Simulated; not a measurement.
# AsH3 (singlet): correlated methods under varied settings at distance As1–H4 = 1.236 Å

Aim: run AsH3 (singlet) at one geometry under a spread of methods and options, and see what each costs and gives.

Method: the settings change from run to run; program: unnamed code, Gaussian basis.

20 further runs of the same task are left out: 15 that didn't finish, 5 set aside as unsound or not needed.

### Step 1. The geometry

The geometry derives from a PBE0/def2-TZVP stationary point (not a proven minimum). One bond is set to the value named and the two fragments are kept rigid. No spin-orbit coupling is included. The filled d shell of As may be among the frozen orbitals whatever the setting's name suggests; the logs give the count.

4 atoms, charge 0, spin multiplicity 1.

Atoms are counted from 1 here; the program's logs count them from 0.

Bond lengths: As1–H2 1.522 Å, As1–H3 1.522 Å, As1–H4 1.236 Å. Angles: H2–As1–H3 92.0°, H2–As1–H4 92.0°, H3–As1–H4 92.0°.

### Step 2. MRCISD+Q(6,3)/6-31G

Contents of in.yaml:

```yaml
crystal:
  periodic: [false, false, false]
  atoms:
    - {symbol: As, position_ang: [-0.001334, -0.002658, -0.030828]}
    - {symbol: H, position_ang: [1.257778, 0.011317, 0.823555]}
    - {symbol: H, position_ang: [-0.650373, 1.084144, 0.813649]}
    - {symbol: H, position_ang: [-0.508215, -0.897879, 0.654262]}
basis:
  gaussian: {orbitals: 6-31G}
correlation: {method: fic_mrcisd_q, electrons: outside_noble_gas, active_space: {window: {electrons: 6, orbitals: 3}}}
```

Launch:

```
dft run in.yaml --threads 1 --pin off --events-out ev --progress --plain --max-ram 2393MiB
```

The program printed:

```text
Functional definition: HF
  name "HF"
  cite "Fock, Z. Phys. 61, 126 (1930) doi:10.1007/BF01340294"
  parent pbe
  exchange = exact_x
  correlation = 0
346 factors; integrals over basis functions are off by at most 6.6e-4 eV
mean field evaluation 1: about -60830.9442 eV, gradient 9.3e0 eV
mean field evaluation 2: about -60830.9878 eV, gradient 9.4e0 eV
mean field evaluation 4: about -60831.4203 eV, gradient 4.2e-1 eV
mean field evaluation 8: about -60831.4211 eV, gradient 2.7e-4 eV
mean field -60831.42109669 eV, -2235.5134922851 hartree, gradient 1.2e-6 eV, S^2 0.000000; 0 other end points of the search recorded, 0 dependent functions left out
reference -60831.42109669 eV, -2235.5134922851 hartree; 18, 18 occupied and 17, 17 virtual orbitals, 346 factors
state -60831.42109669 eV, -2235.5134922851 hartree
contracted CI cycle   1: correlation 0.00000000 eV, 0.0000000000 hartree, residual 1.08e1 eV
contracted CI cycle   2: correlation -2.03162290 eV, -0.0746607647 hartree, residual 2.33e0 eV
contracted CI cycle   3: correlation -2.13087987 eV, -0.0783083909 hartree, residual 7.00e-1 eV
contracted CI cycle   4: correlation -2.13791850 eV, -0.0785670558 hartree, residual 1.55e-1 eV
contracted CI cycle   5: correlation -2.13830823 eV, -0.0785813780 hartree, residual 4.26e-2 eV
contracted CI cycle   6: correlation -2.13834041 eV, -0.0785825607 hartree, residual 1.18e-2 eV
contracted CI cycle   7: correlation -2.13834256 eV, -0.0785826397 hartree, residual 3.01e-3 eV
contracted CI cycle   8: correlation -2.13834271 eV, -0.0785826452 hartree, residual 7.07e-4 eV
state -60831.42109669 eV, -2235.5134922851 hartree; corrected -60833.67529041 eV, -2235.5963323765 hartree
WARN: 3 active orbitals are nearly empty or full. The corrections depend on them more than the energy does, and are more stable in an active space without them
Total energy: -60833.67529041 eV, -2235.5963323765 hartree
```

Wall time 0.72 s (1 thread of Arm Neoverse V2, shared host).

From the report: 1 determinant; active occupations 2.00, 2.00, 2.00. The report marks this result as in doubt.

### Step 3. NEVPT4(SD)(10,7)/STO-3G

Edit in.yaml of step 2 so:

```diff
@@ -8,3 +8,3 @@
 basis:
-  gaussian: {orbitals: 6-31G}
-correlation: {method: fic_mrcisd_q, electrons: outside_noble_gas, active_space: {window: {electrons: 6, orbitals: 3}}}
+  gaussian: {orbitals: STO-3G}
+correlation: {method: fic_nevpt4_sd, electrons: all, active_space: {window: {electrons: 10, orbitals: 7}}}
```

Launched as before.

The program printed:

```text
Functional definition: HF
  name "HF"
  cite "Fock, Z. Phys. 61, 126 (1930) doi:10.1007/BF01340294"
  parent pbe
  exchange = exact_x
  correlation = 0
218 factors; integrals over basis functions are off by at most 1.3e-5 eV
mean field evaluation 1: about -60163.6430 eV, gradient 6.1e0 eV
mean field evaluation 2: about -60163.6439 eV, gradient 6.1e0 eV
mean field evaluation 4: about -60163.7986 eV, gradient 1.7e-1 eV
mean field evaluation 8: about -60163.7987 eV, gradient 3.7e-6 eV
mean field -60163.79872268 eV, -2210.9788225710 hartree, gradient 3.7e-6 eV, S^2 0.000000; 0 other end points of the search recorded, 0 dependent functions left out
reference -60163.79872268 eV, -2210.9788225710 hartree; 18, 18 occupied and 3, 3 virtual orbitals, 218 factors
state -60164.85852205 eV, -2211.0177694795 hartree
state -60164.85852205 eV, -2211.0177694795 hartree; corrected -60165.24659280 eV, -2211.0320308164 hartree
WARN: 1 active orbitals are nearly empty or full. The corrections depend on them more than the energy does, and are more stable in an active space without them
Total energy: -60165.24659280 eV, -2211.0320308164 hartree
```

Wall time 1.1 s (1 thread of Arm Neoverse V2, shared host).

From the report: 225 determinants; active occupations 2.00, 2.00, 2.00, 1.97, 1.97, 0.04, 0.03. The report marks this result as in doubt.

### Step 4. MRCISD+Q(8,4)/6-31G

Edit in.yaml of step 3 so:

```diff
@@ -8,3 +8,4 @@
 basis:
-  gaussian: {orbitals: STO-3G}
-correlation: {method: fic_nevpt4_sd, electrons: all, active_space: {window: {electrons: 10, orbitals: 7}}}
+  gaussian: {orbitals: 6-31G}
+correlation: {method: fic_mrcisd_q, electrons: valence, active_space: {window: {electrons: 8, orbitals: 4}}}
+scf: {lower_state_search: light}
```

The command is unchanged.

The program printed:

```text
Functional definition: HF
  name "HF"
  cite "Fock, Z. Phys. 61, 126 (1930) doi:10.1007/BF01340294"
  parent pbe
  exchange = exact_x
  correlation = 0
346 factors; integrals over basis functions are off by at most 6.6e-4 eV
mean field evaluation 1: about -60830.9442 eV, gradient 9.3e0 eV
mean field evaluation 2: about -60830.9878 eV, gradient 9.4e0 eV
mean field evaluation 4: about -60831.4203 eV, gradient 4.2e-1 eV
mean field evaluation 8: about -60831.4211 eV, gradient 2.7e-4 eV
mean field -60831.42109669 eV, -2235.5134922851 hartree, gradient 1.2e-6 eV, S^2 0.000000; 0 other end points of the search recorded, 0 dependent functions left out
reference -60831.42109669 eV, -2235.5134922851 hartree; 18, 18 occupied and 17, 17 virtual orbitals, 346 factors
state -60831.42109669 eV, -2235.5134922851 hartree
contracted CI cycle   1: correlation 0.00000000 eV, 0.0000000000 hartree, residual 3.68e1 eV
contracted CI cycle   2: correlation -5.31412194 eV, -0.1952903791 hartree, residual 5.45e0 eV
contracted CI cycle   3: correlation -5.59397565 eV, -0.2055748134 hartree, residual 1.41e0 eV
contracted CI cycle   4: correlation -5.61265576 eV, -0.2062612948 hartree, residual 4.06e-1 eV
contracted CI cycle   5: correlation -5.61429482 eV, -0.2063215292 hartree, residual 9.59e-2 eV
contracted CI cycle   6: correlation -5.61438043 eV, -0.2063246752 hartree, residual 2.80e-2 eV
contracted CI cycle   7: correlation -5.61438801 eV, -0.2063249538 hartree, residual 7.75e-3 eV
contracted CI cycle   8: correlation -5.61438863 eV, -0.2063249765 hartree, residual 2.08e-3 eV
contracted CI cycle   9: correlation -5.61438867 eV, -0.2063249779 hartree, residual 6.11e-4 eV
state -60831.42109669 eV, -2235.5134922851 hartree; corrected -60837.34529869 eV, -2235.7312026931 hartree
Total energy: -60837.34529869 eV, -2235.7312026931 hartree
```

Wall time 0.72 s (1 thread of Arm Neoverse V2, shared host).

From the report: 1 determinant; active occupations 2.00, 2.00, 2.00, 2.00.

### Step 5. MP2 on UHF/6-31G

Edit in.yaml of step 4 so:

```diff
@@ -9,3 +9,4 @@
   gaussian: {orbitals: 6-31G}
-correlation: {method: fic_mrcisd_q, electrons: valence, active_space: {window: {electrons: 8, orbitals: 4}}}
-scf: {lower_state_search: light}
+magnetization: {spin_polarized: true, initial_magnetization: 0}
+correlation: {method: mp2, electrons: outside_noble_gas}
+output: {forces: true}
```

Launched as before.

The program printed:

```text
Functional definition: HF
  name "HF"
  cite "Fock, Z. Phys. 61, 126 (1930) doi:10.1007/BF01340294"
  parent pbe
  exchange = exact_x
  correlation = 0
346 factors; integrals over basis functions are off by at most 6.6e-4 eV
mean field evaluation 1: about -60830.9442 eV, gradient 6.6e0 eV
mean field evaluation 2: about -60830.9878 eV, gradient 6.7e0 eV
mean field evaluation 4: about -60831.4200 eV, gradient 3.0e-1 eV
mean field evaluation 8: about -60831.4211 eV, gradient 8.3e-7 eV
mean field -60831.42109669 eV, -2235.5134922851 hartree, gradient 2.7e-6 eV, S^2 0.000000; 0 other end points of the search recorded, 0 dependent functions left out
14 core orbitals not correlated: weight in the atoms' cores, before any rotation towards them, 0.998 or more for the frozen orbitals, at most 0.001 for the correlated occupied ones
reference -60831.42109669 eV, -2235.5134922851 hartree; 4, 4 occupied and 17, 17 virtual orbitals, 346 factors
second order -1.65606287 eV of doubles, -0.00000000 eV of singles
the calculation of the forces begins
Total energy: -60833.07715956 eV, -2235.5743514730 hartree
Atom 0 at    -0.001334    -0.002658    -0.030828 Å, force     4.226431     7.467569    -5.376224 eV/Å
Atom 1 at     1.257778     0.011317     0.823555 Å, force     0.359121     0.070990    -0.080007 eV/Å
Atom 2 at    -0.650373     1.084144     0.813649 Å, force    -0.125317     0.343358    -0.082522 eV/Å
Atom 3 at    -0.508215    -0.897879     0.654262 Å, force    -4.460235    -7.881916     5.538752 eV/Å
Dipole moment:    -0.055055    -0.095890     0.220024 e Å
```

Run time: 0.48 s. Hardware: 1 thread of Arm Neoverse V2, shared host.

From the report: ⟨S²⟩ of the determinant 0.000 (pure singlet: 0.00).

### Step 6. CISD/def2-SVP

Edit in.yaml of step 5 so:

```diff
@@ -8,5 +8,4 @@
 basis:
-  gaussian: {orbitals: 6-31G}
-magnetization: {spin_polarized: true, initial_magnetization: 0}
-correlation: {method: mp2, electrons: outside_noble_gas}
-output: {forces: true}
+  gaussian: {orbitals: def2-SVP}
+hamiltonian: {pseudopotentials: {relativity: none}}
+correlation: {active_space: {ras: {orbitals: [9, 0, 29], electrons: 18, max_holes: 2, max_particles: 2}, fixed_orbitals: true}}
```

The command is unchanged.

The program printed:

```text
Functional definition: HF
  name "HF"
  cite "Fock, Z. Phys. 61, 126 (1930) doi:10.1007/BF01340294"
  parent pbe
  exchange = exact_x
  correlation = 0
471 factors; integrals over basis functions are off by at most 9.7e-4 eV
mean field evaluation 1: about -60833.4916 eV, gradient 9.2e0 eV
mean field evaluation 2: about -60833.5006 eV, gradient 9.2e0 eV
mean field evaluation 4: about -60833.9707 eV, gradient 5.5e-1 eV
mean field evaluation 8: about -60833.9736 eV, gradient 1.8e-4 eV
mean field -60833.97361424 eV, -2235.6072955752 hartree, gradient 1.1e-6 eV, S^2 0.000000; 0 other end points of the search recorded, 0 dependent functions left out
reference -60833.97361424 eV, -2235.6072955752 hartree; 18, 18 occupied and 29, 29 virtual orbitals, 471 factors
state -60840.78071906 eV, -2235.8574520631 hartree
Total energy: -60840.78071906 eV, -2235.8574520631 hartree
```

Run time: 1.3 s. Hardware: 1 thread of Arm Neoverse V2, shared host.

From the report: 49,180 determinants.

### Step 7. NEVPT4(SD)(6,7)/6-31G

Contents of in.yaml:

```yaml
crystal:
  periodic: [false, false, false]
  atoms:
    - {symbol: As, position_ang: [-0.001334, -0.002658, -0.030828]}
    - {symbol: H, position_ang: [1.257778, 0.011317, 0.823555]}
    - {symbol: H, position_ang: [-0.650373, 1.084144, 0.813649]}
    - {symbol: H, position_ang: [-0.508215, -0.897879, 0.654262]}
basis:
  gaussian: {orbitals: 6-31G}
correlation: {method: fic_nevpt4_sd, electrons: outside_noble_gas, active_space: {window: {electrons: 6, orbitals: 7}}}
accuracy: high
scf: {lower_state_search: light}
```

The command is unchanged.

The program printed:

```text
Functional definition: HF
  name "HF"
  cite "Fock, Z. Phys. 61, 126 (1930) doi:10.1007/BF01340294"
  parent pbe
  exchange = exact_x
  correlation = 0
598 factors; integrals over basis functions are off by at most 3.9e-9 eV
mean field evaluation 1: about -60830.9921 eV, gradient 9.3e0 eV
mean field evaluation 2: about -60830.9971 eV, gradient 9.3e0 eV
mean field evaluation 4: about -60831.4202 eV, gradient 4.2e-1 eV
mean field evaluation 8: about -60831.4214 eV, gradient 7.5e-7 eV
mean field -60831.42143941 eV, -2235.5135048800 hartree, gradient 1.2e-8 eV, S^2 0.000000; 0 other end points of the search recorded, 0 dependent functions left out
reference -60831.42143941 eV, -2235.5135048800 hartree; 18, 18 occupied and 17, 17 virtual orbitals, 598 factors
state -60832.82146960 eV, -2235.5649550404 hartree
state -60832.82146960 eV, -2235.5649550404 hartree; corrected -60833.60412324 eV, -2235.5937170311 hartree
Total energy: -60833.60412324 eV, -2235.5937170311 hartree
```

Wall time 3 s (1 thread of Arm Neoverse V2, shared host).

From the report: 625 determinants; active occupations 1.98, 1.97, 1.97, 0.03, 0.03, 0.01, 0.00.

### Step 8. CCSDT(Q)/B/6-31G

Edit in.yaml of step 7 so:

```diff
@@ -9,4 +9,5 @@
   gaussian: {orbitals: 6-31G}
-correlation: {method: fic_nevpt4_sd, electrons: outside_noble_gas, active_space: {window: {electrons: 6, orbitals: 7}}}
-accuracy: high
-scf: {lower_state_search: light}
+magnetization: {spin_polarized: false}
+hamiltonian: {xc: {name: B3LYP}}
+correlation: {method: ccsdt_q_b, electrons: outside_noble_gas}
+scf: {lower_state_search: off}
```

Same command.

The program printed:

```text
Functional definition: B3LYP
  name "B3LYP"
  cite "Stephens, Devlin, Chabalowski & Frisch, J. Phys. Chem. 98, 11623 (1994) doi:10.1021/j100096a001"
  cite "Becke, Phys. Rev. A 38, 3098 (1988) doi:10.1103/PhysRevA.38.3098"
  cite "Lee, Yang & Parr, Phys. Rev. B 37, 785 (1988) doi:10.1103/PhysRevB.37.785"
  cite "Vosko, Wilk & Nusair, Can. J. Phys. 58, 1200 (1980) doi:10.1139/p80-159"
  parameter a0 = 0.2
  parameter ax = 0.72
  parameter ac = 0.81
  exchange = (1 - a0 - ax)*slater_x + ax*b88_x + a0*exact_x
  correlation = (1 - ac)*vwn_rpa_c + ac*lyp_c
these checks for a lower state are left out or cut short: stability, starts, cluster_reference, orbital_swaps, neighbouring_geometries, increment
598 factors; integrals over basis functions are off by at most 3.9e-8 eV
mean field evaluation 1: about -60879.4727 eV, gradient 8.3e0 eV
mean field evaluation 2: about -60879.5275 eV, gradient 8.2e0 eV
mean field evaluation 4: about -60879.7249 eV, gradient 1.3e0 eV
mean field evaluation 8: about -60879.7285 eV, gradient 2.5e-3 eV
mean field -60879.72847833 eV, -2237.2887558164 hartree, gradient 5.6e-6 eV, S^2 0.000000; 0 other end points of the search recorded, 0 dependent functions left out
14 core orbitals not correlated: weight in the atoms' cores, before any rotation towards them, 0.998 or more for the frozen orbitals, at most 0.001 for the correlated occupied ones
reference -60831.18860569 eV, -2235.5049483984 hartree; 4, 4 occupied and 17, 17 virtual orbitals, 598 factors
second order -1.71646282 eV of doubles, -0.12026484 eV of singles
cycle   1  -2.19390259 eV  change   -3.6e-1 eV  update   4.8e-2
cycle   2  -2.37537815 eV  change   -1.8e-1 eV  update   1.9e-2
cycle   3  -2.37771991 eV  change   -2.3e-3 eV  update   3.5e-3
cycle   4  -2.37881131 eV  change   -1.1e-3 eV  update   8.2e-4
cycle   5  -2.37865595 eV  change    1.6e-4 eV  update   2.6e-4
cycle   6  -2.37860377 eV  change    5.2e-5 eV  update   7.2e-5
cycle   7  -2.37863904 eV  change   -3.5e-5 eV  update   2.2e-5
cycle   8  -2.37863634 eV  change    2.7e-6 eV  update   5.5e-6
cycle   9  -2.37863604 eV  change    3.0e-7 eV  update   1.2e-6
cycle  10  -2.37863614 eV  change   -1.0e-7 eV  update   3.4e-7
perturbative correction -0.00078253 eV, -0.0000287574 hartree
Total energy: -60833.56802435 eV, -2235.5923904216 hartree
Checks for a lower state left out: stability, starts, cluster_reference, orbital_swaps, neighbouring_geometries, increment
```

It took 0.87 s on 1 thread of Arm Neoverse V2, shared host.

From the report: correlation -2.3794 eV; T1 0.014; largest double amplitude 0.06. The orbitals are Kohn-Sham ones, so correlation energy and T1 don't compare with those on Hartree-Fock orbitals.

### Step 9. MP2 on UHF/6-31G

Edit in.yaml of step 8 so:

```diff
@@ -9,5 +9,4 @@
   gaussian: {orbitals: 6-31G}
-magnetization: {spin_polarized: false}
-hamiltonian: {xc: {name: B3LYP}}
-correlation: {method: ccsdt_q_b, electrons: outside_noble_gas}
-scf: {lower_state_search: off}
+magnetization: {spin_polarized: true, initial_magnetization: 0}
+correlation: {method: mp2, electrons: outside_noble_gas}
+scf: {lower_state_search: light}
```

Same command.

The program printed:

```text
Functional definition: HF
  name "HF"
  cite "Fock, Z. Phys. 61, 126 (1930) doi:10.1007/BF01340294"
  parent pbe
  exchange = exact_x
  correlation = 0
346 factors; integrals over basis functions are off by at most 6.6e-4 eV
mean field evaluation 1: about -60830.9442 eV, gradient 6.6e0 eV
mean field evaluation 2: about -60830.9878 eV, gradient 6.7e0 eV
mean field evaluation 4: about -60831.4200 eV, gradient 3.0e-1 eV
mean field evaluation 8: about -60831.4211 eV, gradient 8.3e-7 eV
mean field -60831.42109669 eV, -2235.5134922851 hartree, gradient 2.7e-6 eV, S^2 0.000000; 0 other end points of the search recorded, 0 dependent functions left out
14 core orbitals not correlated: weight in the atoms' cores, before any rotation towards them, 0.998 or more for the frozen orbitals, at most 0.001 for the correlated occupied ones
reference -60831.42109669 eV, -2235.5134922851 hartree; 4, 4 occupied and 17, 17 virtual orbitals, 346 factors
second order -1.65606287 eV of doubles, -0.00000000 eV of singles
Total energy: -60833.07715956 eV, -2235.5743514730 hartree
```

It took 0.27 s on 1 thread of Arm Neoverse V2, shared host.

From the report: ⟨S²⟩ of the determinant 0.000 (pure singlet: 0.00).

### Step 10. CCSD(T) on UHF/6-31G*

Edit in.yaml of step 9 so:

```diff
@@ -8,5 +8,6 @@
 basis:
-  gaussian: {orbitals: 6-31G}
+  gaussian: {orbitals: "6-31G*"}
 magnetization: {spin_polarized: true, initial_magnetization: 0}
-correlation: {method: mp2, electrons: outside_noble_gas}
-scf: {lower_state_search: light}
+correlation: {method: ccsd_t, electrons: all}
+scf: {lower_state_search: off}
+output: {forces: true}
```

The command is unchanged.

The program printed:

```text
Functional definition: HF
  name "HF"
  cite "Fock, Z. Phys. 61, 126 (1930) doi:10.1007/BF01340294"
  parent pbe
  exchange = exact_x
  correlation = 0
these checks for a lower state are left out or cut short: starts, cluster_reference, orbital_swaps, neighbouring_geometries, increment
427 factors; integrals over basis functions are off by at most 3.8e-4 eV
mean field evaluation 1: about -60832.9436 eV, gradient 6.3e0 eV
mean field evaluation 2: about -60832.9438 eV, gradient 6.3e0 eV
mean field evaluation 4: about -60833.3721 eV, gradient 4.7e-1 eV
mean field evaluation 8: about -60833.3744 eV, gradient 1.8e-6 eV
mean field -60833.37440094 eV, -2235.5852748925 hartree, gradient 6.5e-6 eV, S^2 0.000000; 0 other end points of the search recorded, 0 dependent functions left out
reference -60833.37440094 eV, -2235.5852748925 hartree; 18, 18 occupied and 23, 23 virtual orbitals, 427 factors
second order -8.73338727 eV of doubles, -0.00000000 eV of singles
cycle   1  -8.40832236 eV  change    3.3e-1 eV  update   6.6e-2
cycle   2  -8.74287811 eV  change   -3.3e-1 eV  update   2.3e-2
cycle   3  -8.76019204 eV  change   -1.7e-2 eV  update   9.4e-3
cycle   4  -8.75654485 eV  change    3.6e-3 eV  update   2.3e-3
cycle   5  -8.75839933 eV  change   -1.9e-3 eV  update   6.4e-4
cycle   6  -8.75786032 eV  change    5.4e-4 eV  update   2.1e-4
cycle   7  -8.75781361 eV  change    4.7e-5 eV  update   6.4e-5
cycle   8  -8.75785153 eV  change   -3.8e-5 eV  update   2.1e-5
cycle   9  -8.75785365 eV  change   -2.1e-6 eV  update   4.4e-6
cycle  10  -8.75785227 eV  change    1.4e-6 eV  update   1.0e-6
perturbative correction -0.16092716 eV, -0.0059139641 hartree
the calculation of the forces begins
Total energy: -60842.29318037 eV, -2235.9130339913 hartree
Atom 0 at    -0.001334    -0.002658    -0.030828 Å, force     4.363715     7.705610    -6.040600 eV/Å
Atom 1 at     1.257778     0.011317     0.823555 Å, force     0.260887     0.048993     0.062331 eV/Å
Atom 2 at    -0.650373     1.084144     0.813649 Å, force    -0.094191     0.248630     0.060488 eV/Å
Atom 3 at    -0.508215    -0.897879     0.654262 Å, force    -4.530411    -8.003233     5.917780 eV/Å
Dipole moment:    -0.038911    -0.067510     0.183848 e Å
Checks for a lower state left out: starts, cluster_reference, orbital_swaps, neighbouring_geometries, increment
```

It took 12 s on 1 thread of Arm Neoverse V2, shared host.

From the report: ⟨S²⟩ of the determinant 0.000 (pure singlet: 0.00); correlation -8.9188 eV; T1 0.007; largest double amplitude 0.05.

### Step 11. The runs in one table

Where basis and cores are those of an earlier FCI/6-31G run (-60833.6619 eV), and the state is the same kind, the miss against it is given. † marks a result that the program doubts.

```tsv
level	correlated	functions	energy (eV)	from FCI (meV)	time
MRCISD+Q(6,3)/6-31G †	outside noble gas	35	-60833.6753	-13.3	0.72 s
NEVPT4(SD)(10,7)/STO-3G †	all	21	-60165.2466		1.1 s
MRCISD+Q(8,4)/6-31G	valence	35	-60837.3453		0.72 s
MP2 on UHF/6-31G	outside noble gas	35	-60833.0772	584.8	0.48 s
CISD/def2-SVP	valence	47	-60840.7807		1.3 s
NEVPT4(SD)(6,7)/6-31G	outside noble gas	35	-60833.6041	57.8	3 s
CCSDT(Q)/B/6-31G (on B3LYP orbitals)	outside noble gas	35	-60833.5680	93.9	0.87 s
MP2 on UHF/6-31G	outside noble gas	35	-60833.0772	584.8	0.27 s
CCSD(T) on UHF/6-31G*	all	41	-60842.2932		12 s
```

### Step 12. Outcome

| quantity | value |
| --- | --- |
| runs | 9 |
| quickest | MP2 on UHF/6-31G, 0.27 s |
| slowest | CCSD(T) on UHF/6-31G*, 12 s |

In words: Total energies in different bases, with other cores or another treatment of relativity can't be set against each other. CCSD(T) on UHF/6-31G* took 45 times as long as MP2 on UHF/6-31G; the jobs differ in more than the method. Among the correlated runs with a miss given, it spans -13 to +585 meV. Cores frozen from Kohn-Sham orbitals shift the total energy.
